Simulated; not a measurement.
**ZrS (triplet): B2PLYP, RPA-PBE over vertical spin and charge gaps, def2-TZVPP**

How well do these functionals follow the top wave-function level for ZrS (triplet) over vertical spin and charge gaps?

Program: an electronic-structure code, Gaussian basis. Level of theory: def2-TZVPP, all electrons in the functionals, frozen cores in the correlation of double hybrids and RPA. These are calculated values, not measurements.

Plan: B2PLYP, RPA-PBE, at charge 0, triplet; charge 0, singlet; charge 0, quintet; charge 1, doublet; charge 1, quartet.

13 further runs of the same task are left out: 8 for a known fault of the program, 1 that didn't finish, 4 set aside as unsound or not needed. Runs told in other sessions of the task aren't counted.

### Step 1. What is computed

The geometry is a PBE0/def2-TZVP stationary point (not a proven minimum). No spin-orbit coupling is included. Elements past krypton take def2 core potentials.

2 atoms, charge 0, spin multiplicity 3.

Atoms are counted from 1 here; the program's logs count them from 0.

Bond lengths: Zr1–S2 2.183 Å.

No dispersion term is added.

The geometry shown and the zero of energy belong to the point charge 0, triplet. The yardstick, UCCSD(T), and other wave-function levels (R restricted, U unrestricted, valence and pair active spaces) come from earlier runs.

### Step 2. B2PLYP, charge 0, triplet

Input file in.yaml:

```yaml
crystal:
  periodic: [false, false, false]
  atoms:
    - {symbol: Zr, position_ang: [0.000000, 0.000000, 0.000000]}
    - {symbol: S, position_ang: [0.000000, 0.000000, 2.182917]}
basis:
  gaussian: {orbitals: def2-TZVPP}
magnetization: {spin_polarized: true, initial_magnetization: 2}
hamiltonian: {xc: {name: B2PLYP}}
correlation: {electrons: outside_noble_gas}
```

On the command line:

```
dft run in.yaml --threads 2 --pin off --events-out ev --progress --plain --max-ram 16896MiB --backend cuda --devices 0, --max-vram 18GiB
```

Standard output:

```text
Functional definition: B2PLYP
  name "B2PLYP"
  cite "Grimme, J. Chem. Phys. 124, 034108 (2006) doi:10.1063/1.2148954"
  cite "Becke, Phys. Rev. A 38, 3098 (1988) doi:10.1103/PhysRevA.38.3098"
  cite "Lee, Yang & Parr, Phys. Rev. B 37, 785 (1988) doi:10.1103/PhysRevB.37.785"
  parameter a = 0.53
  parameter c = 0.27
  exchange = (1 - a)*b88_x + a*exact_x
  correlation = (1 - c)*lyp_c + c*(mp2_os + mp2_ss)
617 factors; integrals over basis functions are off by at most 1.2e-3 eV
mean field evaluation 1: about -12101.6296 eV, gradient 2.3e1 eV
mean field evaluation 2: about -12101.7196 eV, gradient 2.2e1 eV
mean field evaluation 4: about -12104.8848 eV, gradient 4.9e0 eV
mean field evaluation 8: about -12105.0328 eV, gradient 6.0e-1 eV
mean field evaluation 16: about -12105.0475 eV, gradient 1.1e-2 eV
mean field evaluation 32: about -12105.0427 eV, gradient 4.4e-1 eV
mean field -12105.04749293 eV, -444.8522902693 hartree, gradient 4.9e-6 eV, S^2 2.017067; 6 other end points of the search recorded, 0 dependent functions left out
9 core orbitals not correlated: weight in the atoms' cores, before any rotation towards them, 0.994 or more for the frozen orbitals, at most 0.004 for the correlated occupied ones
reference -12105.04760905 eV, -444.8522945366 hartree; 6, 4 occupied and 83, 85 virtual orbitals, 617 factors
second order -8.88316704 eV of doubles, -0.00000000 eV of singles
Total energy: -12107.44606415 eV, -444.9404361358 hartree
```

Run time: 4.6 s. Hardware: 1 × H100 (card shared with other runs) with 2 threads of AMD EPYC 7R13, shared host; peak host memory 0.82 GiB.

From the report: ⟨S²⟩ of the determinant 2.017 (pure triplet: 2.00).

### Step 3. B2PLYP, charge 0, singlet

Changes to in.yaml since step 2:

```diff
@@ -7,3 +7,3 @@
   gaussian: {orbitals: def2-TZVPP}
-magnetization: {spin_polarized: true, initial_magnetization: 2}
+magnetization: {spin_polarized: true, initial_magnetization: 0}
 hamiltonian: {xc: {name: B2PLYP}}
```

On the command line:

```
dft run in.yaml --threads 1 --pin off --events-out ev --progress --plain --max-ram 2816MiB --backend cpu
```

Standard output:

```text
Functional definition: B2PLYP
  name "B2PLYP"
  cite "Grimme, J. Chem. Phys. 124, 034108 (2006) doi:10.1063/1.2148954"
  cite "Becke, Phys. Rev. A 38, 3098 (1988) doi:10.1103/PhysRevA.38.3098"
  cite "Lee, Yang & Parr, Phys. Rev. B 37, 785 (1988) doi:10.1103/PhysRevB.37.785"
  parameter a = 0.53
  parameter c = 0.27
  exchange = (1 - a)*b88_x + a*exact_x
  correlation = (1 - c)*lyp_c + c*(mp2_os + mp2_ss)
617 factors; integrals over basis functions are off by at most 1.2e-3 eV
mean field evaluation 1: about -12100.4393 eV, gradient 2.5e1 eV
mean field evaluation 2: about -12100.5339 eV, gradient 2.5e1 eV
mean field evaluation 4: about -12104.4851 eV, gradient 5.5e0 eV
mean field evaluation 8: about -12104.6250 eV, gradient 4.7e-1 eV
mean field evaluation 16: about -12104.6271 eV, gradient 8.5e-4 eV
mean field evaluation 32: about -12104.9232 eV, gradient 6.1e-2 eV
mean field evaluation 64: about -12104.2684 eV, gradient 3.1e0 eV
mean field evaluation 96: about -12078.2910 eV, gradient 3.3e1 eV
mean field evaluation 128: about -12103.5438 eV, gradient 1.0e1 eV
mean field -12104.92329292 eV, -444.8477260032 hartree, gradient 2.6e-6 eV, S^2 0.827012; 12 other end points of the search recorded, 0 dependent functions left out
9 core orbitals not correlated: weight in the atoms' cores, before any rotation towards them, 0.995 or more for the frozen orbitals, at most 0.004 for the correlated occupied ones
reference -12104.92340808 eV, -444.8477302350 hartree; 5, 5 occupied and 84, 84 virtual orbitals, 617 factors
second order -9.41907477 eV of doubles, -0.00000000 eV of singles
Total energy: -12107.46655826 eV, -444.9411892806 hartree
```

It took 31 s on 1 thread of AMD EPYC 7R13, shared host; peak memory 0.31 GiB.

From the report: ⟨S²⟩ of the determinant 0.827 (pure singlet: 0.00). The determinant of B2PLYP (⟨S²⟩ 0.83) is far from a pure spin state, so its energy mixes those of several spin states; that is harmless only where they are near-degenerate.

From charge 0, triplet: -2.0 kJ/mol.

### Step 4. B2PLYP, charge 0, quintet

Changes to in.yaml since step 3:

```diff
@@ -7,3 +7,3 @@
   gaussian: {orbitals: def2-TZVPP}
-magnetization: {spin_polarized: true, initial_magnetization: 0}
+magnetization: {spin_polarized: true, initial_magnetization: 4}
 hamiltonian: {xc: {name: B2PLYP}}
```

On the command line:

```
dft run in.yaml --threads 2 --pin off --events-out ev --progress --plain --max-ram 16896MiB --backend cuda --devices 0, --max-vram 18GiB
```

Standard output:

```text
Functional definition: B2PLYP
  name "B2PLYP"
  cite "Grimme, J. Chem. Phys. 124, 034108 (2006) doi:10.1063/1.2148954"
  cite "Becke, Phys. Rev. A 38, 3098 (1988) doi:10.1103/PhysRevA.38.3098"
  cite "Lee, Yang & Parr, Phys. Rev. B 37, 785 (1988) doi:10.1103/PhysRevB.37.785"
  parameter a = 0.53
  parameter c = 0.27
  exchange = (1 - a)*b88_x + a*exact_x
  correlation = (1 - c)*lyp_c + c*(mp2_os + mp2_ss)
617 factors; integrals over basis functions are off by at most 1.2e-3 eV
mean field evaluation 1: about -12101.2946 eV, gradient 1.3e1 eV
mean field evaluation 2: about -12101.3890 eV, gradient 1.3e1 eV
mean field evaluation 4: about -12102.2990 eV, gradient 1.7e0 eV
mean field evaluation 8: about -12102.3405 eV, gradient 3.4e-1 eV
mean field evaluation 16: about -12102.3445 eV, gradient 2.0e-2 eV
mean field evaluation 32: about -12102.3447 eV, gradient 4.7e-6 eV
mean field evaluation 64: about -12102.4417 eV, gradient 5.4e-3 eV
mean field evaluation 96: about -12102.4424 eV, gradient 7.4e-2 eV
mean field -12102.44257835 eV, -444.7565614242 hartree, gradient 2.8e-8 eV, S^2 6.008344; 9 other end points of the search recorded, 0 dependent functions left out
9 core orbitals not correlated: weight in the atoms' cores, before any rotation towards them, 0.990 or more for the frozen orbitals, at most 0.007 for the correlated occupied ones
reference -12102.44269583 eV, -444.7565657415 hartree; 7, 3 occupied and 82, 86 virtual orbitals, 617 factors
second order -6.66947783 eV of doubles, -0.00000000 eV of singles
Total energy: -12104.24345485 eV, -444.8227424147 hartree
```

It took 34 s on 1 × H100 (card shared with other runs) with 2 threads of AMD EPYC 7R13, shared host; peak host memory 0.83 GiB.

From the report: ⟨S²⟩ of the determinant 6.008 (pure quintet: 6.00).

From charge 0, triplet: +309.0 kJ/mol.

### Step 5. B2PLYP, charge 1, doublet

Changes to in.yaml since step 4:

```diff
@@ -7,3 +7,4 @@
   gaussian: {orbitals: def2-TZVPP}
-magnetization: {spin_polarized: true, initial_magnetization: 4}
+total_charge: 1
+magnetization: {spin_polarized: true, initial_magnetization: 1}
 hamiltonian: {xc: {name: B2PLYP}}
```

Same command.

Standard output:

```text
Functional definition: B2PLYP
  name "B2PLYP"
  cite "Grimme, J. Chem. Phys. 124, 034108 (2006) doi:10.1063/1.2148954"
  cite "Becke, Phys. Rev. A 38, 3098 (1988) doi:10.1103/PhysRevA.38.3098"
  cite "Lee, Yang & Parr, Phys. Rev. B 37, 785 (1988) doi:10.1103/PhysRevB.37.785"
  parameter a = 0.53
  parameter c = 0.27
  exchange = (1 - a)*b88_x + a*exact_x
  correlation = (1 - c)*lyp_c + c*(mp2_os + mp2_ss)
617 factors; integrals over basis functions are off by at most 1.2e-3 eV
mean field evaluation 1: about -12086.1684 eV, gradient 4.2e1 eV
mean field evaluation 2: about -12086.2854 eV, gradient 4.2e1 eV
mean field evaluation 4: about -12097.3849 eV, gradient 1.1e1 eV
mean field evaluation 8: about -12097.8729 eV, gradient 5.3e-1 eV
mean field evaluation 16: about -12097.8919 eV, gradient 2.3e-2 eV
mean field evaluation 32: about -12098.2733 eV, gradient 3.2e-2 eV
mean field evaluation 64: about -12053.6642 eV, gradient 4.6e1 eV
mean field -12098.27330946 eV, -444.6033436186 hartree, gradient 3.0e-6 eV, S^2 0.779559; 4 other end points of the search recorded, 0 dependent functions left out
9 core orbitals not correlated: weight in the atoms' cores, before any rotation towards them, 0.994 or more for the frozen orbitals, at most 0.004 for the correlated occupied ones
reference -12098.27343254 eV, -444.6033481415 hartree; 5, 4 occupied and 84, 85 virtual orbitals, 617 factors
second order -9.05969375 eV of doubles, -0.00000000 eV of singles
Total energy: -12100.71954985 eV, -444.6932412948 hartree
```

Wall time 3.7 s (1 × H100 (card shared with other runs) with 2 threads of AMD EPYC 7R13, shared host); peak host memory 0.82 GiB.

From the report: ⟨S²⟩ of the determinant 0.780 (pure doublet: 0.75).

From charge 0, triplet: +649.0 kJ/mol.

### Step 6. B2PLYP, charge 1, quartet

Changes to in.yaml since step 5:

```diff
@@ -8,3 +8,3 @@
 total_charge: 1
-magnetization: {spin_polarized: true, initial_magnetization: 1}
+magnetization: {spin_polarized: true, initial_magnetization: 3}
 hamiltonian: {xc: {name: B2PLYP}}
```

Same command.

Standard output:

```text
Functional definition: B2PLYP
  name "B2PLYP"
  cite "Grimme, J. Chem. Phys. 124, 034108 (2006) doi:10.1063/1.2148954"
  cite "Becke, Phys. Rev. A 38, 3098 (1988) doi:10.1103/PhysRevA.38.3098"
  cite "Lee, Yang & Parr, Phys. Rev. B 37, 785 (1988) doi:10.1103/PhysRevB.37.785"
  parameter a = 0.53
  parameter c = 0.27
  exchange = (1 - a)*b88_x + a*exact_x
  correlation = (1 - c)*lyp_c + c*(mp2_os + mp2_ss)
617 factors; integrals over basis functions are off by at most 1.2e-3 eV
mean field evaluation 1: about -12091.0755 eV, gradient 2.8e1 eV
mean field evaluation 2: about -12091.2193 eV, gradient 2.8e1 eV
mean field evaluation 4: about -12095.5536 eV, gradient 5.1e0 eV
mean field evaluation 8: about -12095.7447 eV, gradient 5.3e-1 eV
mean field evaluation 16: about -12095.7645 eV, gradient 2.4e-1 eV
mean field evaluation 32: about -12096.6878 eV, gradient 1.8e-2 eV
mean field evaluation 64: about -12096.0238 eV, gradient 6.0e-1 eV
mean field evaluation 96: about -12096.7014 eV, gradient 7.8e-2 eV
mean field evaluation 128: about -12090.7317 eV, gradient 1.9e1 eV
mean field -12096.70373198 eV, -444.5456627101 hartree, gradient 4.4e-6 eV, S^2 3.757858; 11 other end points of the search recorded, 0 dependent functions left out
9 core orbitals not correlated: weight in the atoms' cores, before any rotation towards them, 0.993 or more for the frozen orbitals, at most 0.005 for the correlated occupied ones
reference -12096.70385146 eV, -444.5456671007 hartree; 6, 3 occupied and 83, 86 virtual orbitals, 617 factors
second order -6.44725897 eV of doubles, -0.00000000 eV of singles
Total energy: -12098.44461138 eV, -444.6096388479 hartree
```

It took 6.5 s on 1 × H100 (card shared with other runs) with 2 threads of AMD EPYC 7R13, shared host; peak host memory 0.82 GiB.

From the report: ⟨S²⟩ of the determinant 3.758 (pure quartet: 3.75).

From charge 0, triplet: +868.5 kJ/mol.

[end of part 1 of 2]
